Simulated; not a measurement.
# SnMo: from a guess to a relaxed structure, part 2 of 2

Where does this trial cell of SnMo go when cell and atoms are let free?

DFT PBE, scalar-relativistic, plane waves, PAW.

**5. Full relaxation**

The end of the coarse run is made exact in the group found at a tolerance of 0.06 Å and reduced to its primitive cell.

Input file input.yaml:

```yaml
crystal:
  lattice:
    - [0.0, 2.7601469748, 2.7601469748]
    - [2.7601469748, 0.0, 2.7601469748]
    - [2.7601469748, 2.7601469748, 0.0]
  atoms:
    - { symbol: Sn, position: [0.0, 0.0, 0.0] }
    - { symbol: Mo, position: [0.5, 0.5, 0.5], spin: 1.27 }
basis:
  ecutwfc: 420
kpoints:
  mp_grid: { grid: [18, 18, 18] }
hamiltonian:
  xc: pbe
scf:
  occupations: { method: gaussian, width: 0.1 }
output:
  forces: true
  stress: true
  eigenvalues: true
  populations: true
  write_density: true
  write_potential: true
  elf: true
  volumetric_format: npy
magnetization:
  spin_polarized: true
relax:
  adjacent_minimum: "off"
  f_tol: 0.01
  max_steps: 80
  cell: { stress_tol: 0.05 }
```

Started as:

```console
$ dft run input.yaml --threads 1 --pin off --max-ram 2560MiB --backend cpu --events-out ev --progress --plain --runs-dir out
```

The log of the run:

```text
Warning: RAYON_NUM_THREADS=1 ignored (pool sized by the plan → 1); use --threads N
Engine: dft, aarch64-unknown-linux-gnu
Pseudopotentials: kind: paw
Pseudopotential: Sn, paw, valence charge 14, recommended cutoff 420 eV (normal), Sn.paw
Pseudopotential: Mo, paw, valence charge 14, recommended cutoff 420 eV (normal), Mo.paw
Functional definition: PBE
  parameter kappa = 0.804
  parameter beta = 0.06672455060314922
  exchange = pbe_x(kappa = kappa, mu = beta*pi^2/3)
  correlation = pbe_c(beta = beta)
Crystal: 2 atoms, lattice volume = 42.056 Å³
Basis set: ecut = 420 eV, 869 PW (Γ), exchange–correlation on 54×54×54 points (8 copies of the dense FFT grid, shifted against one another)
Bands: 19, of which v1, the nominal top of the filled ones, is band 14 counted from 1 (13 counted from 0)
Symmetry: 48 space group operations
Space group: Fm-3m (ITA 225), of the structure as read, at distance tolerance 3.5e-5 Å
Magnetic group: BNS 225.116 (UNI 1618), of the structure as read, at distance tolerance 3.5e-5 Å
k-points: 195 of 5832
Non-local potential: Sn, projectors of the file, l = 0: 2, l = 1: 2, l = 2: 2, l = 3: 2
Non-local potential: Mo, projectors of the file, l = 0: 3, l = 1: 2, l = 2: 2, l = 3: 1
PAW form: soft (Blöchl's): semilocal exchange-correlation on the pseudo side does not see the compensation charge
PAW one-centre angular grid: Sn, 590 points (default); XC on 64 Gauss nodes
PAW one-centre angular grid: Mo, 590 points (default); XC on 64 Gauss nodes
Initial density: superposition of atomic densities (chi_scale 0.1, normalization cell)
Starting moments: Σ|m| = 1.27 μB on 1 of 2 sites
Initial wavefunctions: pseudopotential atomic-orbital guess
Functional: x = pbe(κ = 0.804, μ = 0.2195149727645171), c = pbe(β = 0.06672455060314922)
SCF iter   1: F=—  HF=-10978.988665 eV  |F-HF|=—  |Δ(HF+E_count)|=         —  Δρ=2.71e-2 (↑2.71e-2 ↓2.57e-2)  dr2=1.68e0  dr2_m=8.80e-3  M=1.094 μB ∫|m|=1.137 μB  β_m=0.30  ethr=3.10e-3  ⟨swp⟩=5.6  Hψ=34591  notcnv=0
Mixer restart at iter 1: flushing history
preconditioner: auto → Kerker (q_TF=auto, 2.549 Å⁻¹)  [metal: Δε(μ)=0.003 eV  Ē_g=15.601 eV  σ=0.100 eV  W_gap=0.01  n_scr=14 (ndim 8)  ℏωp=25.6 eV  f_vac=0.000  D(μ)=3.03/eV (n_scr^D=26)]
spin=Collinear: Kerker preconditioning applied to the charge; magnetization (m = ρ↑ − ρ↓) channel mixes plain (no charge-response kernel on spin).
SCF iter   2: F=—  HF=-10978.653096 eV  |F-HF|=—  |Δ(HF+E_count)|=   3.36e-1  Δρ=1.83e-2 (↑1.74e-2 ↓1.83e-2)  dr2=7.45e-1  dr2_m=4.68e-3  M=1.104 μB ∫|m|=1.150 μB  β_m=0.58  ethr=3.10e-3  ⟨swp⟩=2.0  Hψ=12136  notcnv=0  defer=141
SCF iter   3: F=—  HF=-10978.402188 eV  |F-HF|=—  |Δ(HF+E_count)|=   2.51e-1  Δρ=4.80e-3 (↑4.80e-3 ↓4.01e-3)  dr2=1.49e-2  dr2_m=2.08e-3  M=1.157 μB ∫|m|=1.212 μB  β_m=0.79  ethr=2.66e-3  ⟨swp⟩=2.2  Hψ=11151  notcnv=0  defer=148
SCF iter   4: F=—  HF=-10978.465575 eV  |F-HF|=—  |Δ(HF+E_count)|=         —  Δρ=8.94e-3 (↑8.94e-3 ↓7.55e-3)  dr2=3.06e-3  dr2_m=2.59e-2  M=1.457 μB ∫|m|=1.531 μB  β_m=0.79  ethr=5.34e-5  ⟨swp⟩=2.0  Hψ=16928  notcnv=0  defer=135
Mixer restart at iter 4: flushing history
SCF iter   5: F=—  HF=-10978.466165 eV  |F-HF|=—  |Δ(HF+E_count)|=   5.90e-4  Δρ=5.22e-3 (↑5.22e-3 ↓4.24e-3)  dr2=1.36e-3  dr2_m=8.56e-3  M=1.559 μB ∫|m|=1.648 μB  β_m=0.89  ethr=1.09e-5  ⟨swp⟩=2.2  Hψ=13297  notcnv=0  defer=135
SCF iter   6: F=—  HF=-10978.465485 eV  |F-HF|=—  |Δ(HF+E_count)|=   6.80e-4  Δρ=7.55e-4 (↑7.55e-4 ↓3.33e-4)  dr2=2.56e-4  dr2_m=9.44e-5  M=1.660 μB ∫|m|=1.773 μB  β_m=0.83  ethr=4.84e-6  ⟨swp⟩=2.5  Hψ=14446  notcnv=0  defer=138
SCF iter   7: F=—  HF=-10978.465644 eV  |F-HF|=—  |Δ(HF+E_count)|=   1.59e-4  Δρ=2.16e-4 (↑2.16e-4 ↓1.25e-4)  dr2=4.80e-5  dr2_m=5.46e-6  M=1.656 μB ∫|m|=1.768 μB  β_m=0.92  ethr=9.16e-7  ⟨swp⟩=3.0  Hψ=12946  notcnv=0  defer=138
SCF iter   8: F=—  HF=-10978.465671 eV  |F-HF|=—  |Δ(HF+E_count)|=   2.69e-5  Δρ=5.83e-5 (↑3.46e-5 ↓5.83e-5)  dr2=4.68e-6  dr2_m=3.06e-7  M=1.655 μB ∫|m|=1.768 μB  β_m=0.96  ethr=1.72e-7  ⟨swp⟩=2.0  Hψ=9245  notcnv=0  defer=138
SCF iter   9: F=—  HF=-10978.465670 eV  |F-HF|=—  |Δ(HF+E_count)|=   1.00e-6  Δρ=3.02e-5 (↑3.02e-5 ↓2.82e-5)  dr2=2.05e-7  dr2_m=2.94e-7  M=1.657 μB ∫|m|=1.770 μB  β_m=0.98  ethr=1.67e-8  ⟨swp⟩=2.5  Hψ=12208  notcnv=0  defer=138
SCF iter  10: F=—  HF=-10978.465670 eV  |F-HF|=—  |Δ(HF+E_count)|=   1.32e-7  Δρ=2.19e-5 (↑2.19e-5 ↓1.05e-5)  dr2=1.38e-7  dr2_m=9.56e-8  M=1.656 μB ∫|m|=1.769 μB  β_m=0.99  ethr=7.34e-10  ⟨swp⟩=2.1  Hψ=12795  notcnv=0  defer=138
SCF iter  11: F=—  HF=-10978.465670 eV  |F-HF|=—  |Δ(HF+E_count)|=  1.78e-10  Δρ=5.24e-6 (↑5.24e-6 ↓3.85e-6)  dr2=2.80e-9  dr2_m=7.76e-9  M=1.656 μB ∫|m|=1.770 μB  β_m=0.99  ethr=4.93e-10  ⟨swp⟩=2.0  Hψ=9342  notcnv=0  defer=138
SCF iter  12: F=-10978.465670 eV  HF=-10978.465670 eV  |F-HF|=6.37e-11  |Δ(HF+E_count)|=  3.29e-10  Δρ=2.78e-7 (↑2.78e-7 ↓2.48e-7)  dr2=1.71e-10  dr2_m=2.38e-12  M=1.656 μB ∫|m|=1.770 μB  ethr=1.00e-11  ⟨swp⟩=6.8  Hψ=40219  notcnv=0
SCF 1 converged in 12 iterations: F = -10978.465670 eV  dr2 = 1.71e-10
relax step   1: F+E_penalty+E_count = -10978.46567002 eV  Δ(F+E_penalty+E_count) = +0.000e0 eV  max|allowed force component| = 4.326e-29 eV/Å  Δτ_max = 0.0000 Å  P = +2.610 GPa  Ω = 42.056 Å³  (12 SCF iters, dr2 threshold 1.00e-7 eV, accepted)
[... 18 lines left out ...]
relax step   2: F+E_penalty+E_count = -10978.46027172 eV  Δ(F+E_penalty+E_count) = +5.398e-3 eV  max|allowed force component| = 1.210e-29 eV/Å  Δτ_max = 0.0000 Å  P = -2.940 GPa  Ω = 44.489 Å³  energy of the carried Pulay correction = -8.262e-4 eV  (9 SCF iters, dr2 threshold 2.00e-7 eV, rejected (line search))
[... 16 lines left out ...]
relax step   3: F+E_penalty+E_count = -10978.47368481 eV  Δ(F+E_penalty+E_count) = -8.015e-3 eV  max|allowed force component| = 2.288e-29 eV/Å  Δτ_max = 0.0000 Å  P = -0.125 GPa  Ω = 43.166 Å³  energy of the carried Pulay correction = -3.828e-4 eV  (11 SCF iters, accepted)
[... 13 lines left out ...]
relax step   4: F+E_penalty+E_count = -10978.47372345 eV  Δ(F+E_penalty+E_count) = -3.864e-5 eV  max|allowed force component| = 1.596e-29 eV/Å  Δτ_max = 0.0000 Å  P = -0.005 GPa  Ω = 43.114 Å³  energy of the carried Pulay correction = -3.651e-4 eV  (8 SCF iters, dr2 threshold 3.89e-8 eV, accepted)
[... 11 lines left out ...]
relax step   5: F+E_penalty+E_count = -10978.47408187 eV  Δ(F+E_penalty+E_count) = -3.584e-4 eV  max|allowed force component| = 1.527e-29 eV/Å  Δτ_max = 0.0000 Å  P = -0.007 GPa  Ω = 43.114 Å³  stress off target by 7.11e-3 GPa  SCF on the basis re-selected at this cell (its energy is not comparable with the rows above)  (6 SCF iters)
basis re-selected at this cell: Δ(F+E_penalty+E_count) = -3.584e-4 eV, ΔP = -0.002 GPa vs the last step (what re-selecting the basis moved, of the pressure what is left beyond the Pulay correction that the steps carried, after the strain that the cell walked since its last selection, with what the two solves' SCF thresholds leave and, on support functions, any second-order correction that the steps lacked; it is no measure of the basis error at this ecutwfc). This SCF's stress stands 7.11e-3 GPa from its target on what of the cell is left free (relax.cell.stress_tol is 5.00e-2 GPa) and its largest allowed force component is 1.53e-29 eV/Å (relax.f_tol is 1.00e-2 eV/Å): within both
SCF converged after 6 iterations
Magnetization: 1.7348 μB (14.8674 up, 13.1326 down)
Absolute magnetization: 1.8657 μB (∫|ρ↑−ρ↓|, with the PAW one-centre terms)
Spin contamination: 0.0281 ħ² per cell (⟨S²⟩ above its minimum at these occupations)
Per-site moments (μB) at R_I (Å): [(-0.04263474632614985, 1.1480290015934973), (1.4864730614477233, 1.1480290015934973)]
Free energy (F): -10978.474082 eV
Harris-Foulkes:  -10978.474082 eV  (|F-HF|=1.82e-12)
Internal energy: -10978.466061 eV  (E = F + TS)
E sigma→0 (E₀):  -10978.470072 eV
Entropy (-TS):   -0.008021 eV (-4.010 meV/atom)
Fermi energy:    14.164016 eV
--- Per-component energies (eV) ---
  E_band       = -176.440975
  E_kinetic    = 629.843362
  E_local      = -1786.533093  (includes V_loc(G=0)·N_el)
  E_nonlocal   = 114.421303
  E_hartree    = 846.838589
  E_xc         = -564.645822
  E_vxc        = -323.449010  (∫ρ·V_xc dr)
  E_paw        = -7341.099107  (= ΣΔE_a)
  E_vpaw       = -504.400776  (= ΣTr[D̂ρ^β])
  E_aug_tail   = 0.000036  (compensation charges beyond the density's cutoff)
  E_ewald      = -2877.291329
  E_smearing   = -0.008021  (= −TS)
  E_closure    = 0.000000  (closes the sum)
  Σ components = -10978.474082   (vs F -10978.474082, Δ=0.00e0)
--- Forces (eV/Å), atoms counted from 1 ---
  atom   1  Sn     0.00000000     0.00000000    -0.00000000
  atom   2  Mo     0.00000000    -0.00000000     0.00000000
  max |Σ_I F_I| component: 3.05e-29 eV/Å
--- Stress (GPa, compression-positive) ---
       -0.007112      -0.000000      -0.000000
       -0.000000      -0.007112      -0.000000
       -0.000000       0.000000      -0.007112
  P = ⅓ Tr σ = -0.0071 GPa (-0.071 kbar)
--- Band table (eV; the first three rows and the last of 390) ---
  k-point 0 ↑: bands = ["-47.0337", "-21.2058", "-21.2058", "-21.2058", "-6.9756", "-6.9756", "-6.8876", "-6.8876", "-6.8876", "4.1255", "12.6893", "12.6893", "12.6893", "13.3484", "13.3484", "17.4337", "17.4337", "17.4337", "21.5833"]
  k-point 1 ↑: bands = ["-47.0336", "-21.2073", "-21.2062", "-21.2062", "-6.9739", "-6.9739", "-6.8872", "-6.8867", "-6.8867", "4.1754", "12.6292", "12.6948", "12.6948", "13.2717", "13.2717", "17.2186", "17.5728", "17.5728", "21.6331"]
  k-point 2 ↑: bands = ["-47.0334", "-21.2116", "-21.2073", "-21.2073", "-6.9692", "-6.9692", "-6.8858", "-6.8839", "-6.8839", "4.3239", "12.4451", "12.6680", "12.6680", "13.1220", "13.1220", "16.7046", "17.9483", "17.9483", "21.7309"]
  k-point 194 ↓: bands = ["-45.9879", "-20.0807", "-20.0762", "-20.0713", "-6.9752", "-6.9375", "-6.8924", "-6.8794", "-6.8505", "7.0362", "11.3315", "11.5630", "11.8248", "15.5325", "15.6606", "15.6713", "15.8826", "16.9504", "23.4905"]
--- Relaxed structure (4 steps of the walk, 3 accepted, 1 SCFs on fresh bases) ---
  F+E_penalty+E_count = -10978.47408187 eV   max|allowed force component| = 1.527e-29 eV/Å   (the final SCF, on the basis selected at the relaxed cell)
  cell:  # Å, volume = 43.1138 Å³
    - [-8.916901057567283e-35, 2.7831006099236295, 2.7831006099236295]
    - [2.7831006099236295, 8.025210951810553e-34, 2.7831006099236295]
    - [2.7831006099236295, 2.7831006099236295, 2.8024546180925747e-34]
  atoms:
    - { symbol: Sn, position: [6.445280658165932e-47, -6.908018756700922e-47, -7.899600396418759e-47] }
    - { symbol: Mo, position: [0.5, 0.5, 0.5] }
--- Löwdin populations: 2 sites ---
  site symbol       q [e]    m [muB]
     0     Sn     13.9969    -0.1429
     1     Mo     13.9388     1.8718
  spilling = 0.002296 (of n_electrons = 28.000000)
```

Run time: 2 min. Hardware: 1 thread of Arm Neoverse V1, shared host; peak memory 0.54 GiB.

Step by step:

| step | energy from step 1 (eV/cell) | largest force component (eV/Å) | pressure (GPa) | volume (Å³) |
| --- | --- | --- | --- | --- |
| 1 | 0.0000 | 0.0000 | 2.61 | 42.06 |
| 2 | 0.0054 | 0.0000 | -2.94 | 44.49 |
| 3 | -0.0080 | 0.0000 | -0.12 | 43.17 |
| 4 | -0.0081 | 0.0000 | 0.00 | 43.11 |
| 5 | -0.0084 | 0.0000 | -0.01 | 43.11 |

Step 1 is the start. Step 5 repeats the geometry before it on a plane-wave basis chosen anew for that cell, so its energy need not be comparable with the rows above. Step 2 was tried and not accepted.

Lengths and angles in the start's conventional setting:

|  | before | after | change |
| --- | --- | --- | --- |
| a (Å) | 5.520 | 5.566 | +0.8 % |
| b (Å) | 5.520 | 5.566 | +0.8 % |
| c (Å) | 5.520 | 5.566 | +0.8 % |
| volume (Å³/atom) | 21.03 | 21.56 | +2.5 % |
| shortest distance (Å) | 2.760 | 2.783 | +0.8 % |
| space group (0.01 Å) | Fm-3m | Fm-3m | same |

The run keeps the 48 symmetry operations of the start, so it could not have lowered the symmetry.

Per atom:

| atom | moment in the atom's sphere (μB) | Löwdin electrons |
| --- | --- | --- |
| Sn1 | -0.04 | 14.00 |
| Mo2 | 1.49 | 13.94 |

Axes a, b and c in the maps are those of this run's conventional cell (a, b, c = 5.566, 5.566, 5.566 Å).

Density in a lattice plane of the grid's cell (edges 5.57 and 5.57 Å, at 0.000 of the third edge), which holds Sn and Mo.

Ten even steps from '0' (0.13 e/Å³) to '9' (16.67 e/Å³):
```
652000000123332100000025
211000000012221000000011
000000000000000000000000
000000000000000000000000
000000000000000000000000
000000000000000000000000
000000000000000000000000
221000000011211000000012
332100000025652000000123
333100000137973100000133
332100000025652000000123
221000000011211000000012
000000000000000000000000
000000000000000000000000
000000000000000000000000
000000000000000000000000
000000000000000000000000
211000000012221000000011
652000000123332100000025
973100000133333100000137
```
Columns run along the first of these edges and rows up along the second, over one cell in 24 and 20 even steps from the bottom left corner. Atoms in the plane (fractional): Sn at (0.00, 0.00), Sn at (0.50, 0.50), Mo at (0.00, 0.50), Mo at (0.50, 0.00).

ELF in the same plane.

Ten even steps from '0' (0.00) to '9' (0.73):
```
001345535898789853554310
113445533689998633554431
344455432356765323455444
555555433333433333455555
555444444455555444444455
433333455555555555433333
765323455444344455432356
998633554431113445533689
789853554310001345535898
369953554200000245535996
789853554310001345535898
998633554431113445533689
765323455444344455432356
433333455555555555433333
555444444455555444444455
555555433333433333455555
344455432356765323455444
113445533689998633554431
001345535898789853554310
000245535996369953554200
```
Columns run along the first of these edges and rows up along the second, over one cell in 24 and 20 even steps from the bottom left corner. Atoms in the plane (fractional): Sn at (0.00, 0.00), Sn at (0.50, 0.50), Mo at (0.00, 0.50), Mo at (0.50, 0.00).

Both are smooth fields of the valence electrons: close to the nuclei they are not physical.

Spin density (up less down) in a lattice plane of the grid's cell (edges 5.57 and 5.57 Å, at 0.000 of the third edge), which holds Sn and Mo.

Ten even steps from ' ' (-0.01 e/Å³) to '@' (0.42 e/Å³):
```
              ..::++%%%%%%%%%%++::..            
              ..::++####++####++::..            
                ..::----::----::..              
                  ..............                
                                                
........                                  ......
::----::..                              ..::----
++####++::..                          ..::++####
%%%%%%++::..                          ..::++%%%%
@@%%**==::..                          ..::==**%%
%%%%%%++::..                          ..::++%%%%
++####++::..                          ..::++####
::----::..                              ..::----
........                                  ......
                                                
                  ..............                
                ..::----::----::..              
              ..::++####++####++::..            
              ..::++%%%%%%%%%%++::..            
              ..::==**%%@@%%**==::..            
```
Columns run along the first of these edges and rows up along the second, over one cell in 24 and 20 even steps from the bottom left corner. Atoms in the plane (fractional): Sn at (0.00, 0.00), Sn at (0.50, 0.50), Mo at (0.00, 0.50), Mo at (0.50, 0.00).

**6. Variant: dr2_threshold 1.0e-08, accuracy medium**

Input file input.yaml:

```yaml
crystal:
  lattice:
    - [0.0, 2.7831006099, 2.7831006099]
    - [2.7831006099, 0.0, 2.7831006099]
    - [2.7831006099, 2.7831006099, 0.0]
  atoms:
    - { symbol: Sn, position: [0.0, 0.0, 0.0] }
    - { symbol: Mo, position: [0.5, 0.5, 0.5], spin: 1.27 }
basis:
  ecutwfc: 420
kpoints:
  mp_grid: { grid: [18, 18, 18] }
hamiltonian:
  xc: pbe
scf:
  occupations: { method: gaussian, width: 0.1 }
  convergence: { dr2_threshold: 1.0e-08 }
output:
  forces: true
  eigenvalues: true
  stress: true
magnetization:
  spin_polarized: true
accuracy: medium
```

Started as:

```console
$ dft run input.yaml --threads 1 --pin off --max-ram 2560MiB --backend cpu --events-out ev --progress --plain --runs-dir out
```

The log of the run, cut to the lines that bear on the results:

```text
Warning: output.stress: scf.convergence.dr2_threshold = 1e-8 eV is looser than the 2e-10 eV advised for a printed stress (1e-10 eV for each atom of the cell: 2). What an SCF threshold leaves in a stress goes as its square root, and in the free energy as the threshold itself, and one [...]
Warning: RAYON_NUM_THREADS=1 ignored (pool sized by the plan → 1); use --threads N
[...]
[... 4 set-up lines as earlier in the session ...]
[...]
Crystal: 2 atoms, lattice volume = 43.114 Å³
Basis set: ecut = 420 eV, 869 PW (Γ), exchange–correlation on 54×54×54 points (8 copies of the dense FFT grid, shifted against one another)
Bands: 19, of which v1, the nominal top of the filled ones, is band 14 counted from 1 (13 counted from 0)
[... 2 set-up lines as earlier in the session ...]
[...]
SCF converged after 11 iterations
Magnetization: 1.7348 μB (14.8674 up, 13.1326 down)
Absolute magnetization: 1.8657 μB (∫|ρ↑−ρ↓|, with the PAW one-centre terms)
Spin contamination: 0.0281 ħ² per cell (⟨S²⟩ above its minimum at these occupations)
Per-site moments (μB) at R_I (Å): [(-0.04263443422489857, 1.14802900158375), (1.486469699425404, 1.14802900158375)]
Free energy (F): -10978.474082 eV
[...]
E sigma→0 (E₀):  -10978.470071 eV
Entropy (-TS):   -0.008021 eV (-4.010 meV/atom)
Fermi energy:    14.164015 eV
[...]
--- Forces (eV/Å), atoms counted from 1 ---
  atom   1  Sn    -0.00000000    -0.00000000    -0.00000000
  atom   2  Mo     0.00000000    -0.00000000    -0.00000000
[...]
--- Stress (GPa, compression-positive) ---
       -0.007139       0.000000       0.000000
        0.000000      -0.007139       0.000000
        0.000000       0.000000      -0.007139
  P = ⅓ Tr σ = -0.0071 GPa (-0.071 kbar)
--- Band table (eV; the first three rows and the last of 390) ---
  k-point 0 ↑: bands = ["-47.0337", "-21.2058", "-21.2058", "-21.2058", "-6.9756", "-6.9756", "-6.8876", "-6.8876", "-6.8876", "4.1255", "12.6893", "12.6893", "12.6893", "13.3484", "13.3484", "17.4337", "17.4337", "17.4337", "21.5833"]
[...]
```

It took 23 s on 1 thread of Arm Neoverse V1, shared host; peak memory 0.51 GiB.

| run | ending | energy change | pressure (GPa) | gap (eV) | abs. moment (μB) | force (eV/Å) | cycles | time |
| --- | --- | --- | --- | --- | --- | --- | --- | --- |
| step 5 | converged | 0 | 0.0 | 0.00 | 1.87 | 0.00 | - | 2 min |
| variant | converged | 0.0 meV/atom | 0.0 | 0.00 | 1.87 | 0.00 | 11 | 23 s |

With the changed convergence setting the energy agrees within 0.5 meV/atom.

**7. What came out**

This closing draws on all 2 parts. Changes of volume or cell count from the first structure of part 1.

| quantity | value |
| --- | --- |
| symmetry at the end (tolerance 0.05 Å) | space group Fm-3m (No. 225) |
| conventional cell | a = 5.566 Å, b = 5.566 Å, c = 5.566 Å, α = 90.00°, β = 90.00°, γ = 90.00° |
| volume | 21.56 Å³/atom |
| energy over the elements, grey Sn | +0.88 eV/atom |
| gap on the mesh | none (metal) |
| total moment | 1.73 μB/cell |

What this shows: The space group Fm-3m (No. 225) is kept, and the volume per atom shrinks by 19.1 % from the first guess. With a positive formation energy it can't be a ground state. No finished test with a distortion of lower symmetry is shown, so the end may be a saddle point. Other magnetic orders were not searched.
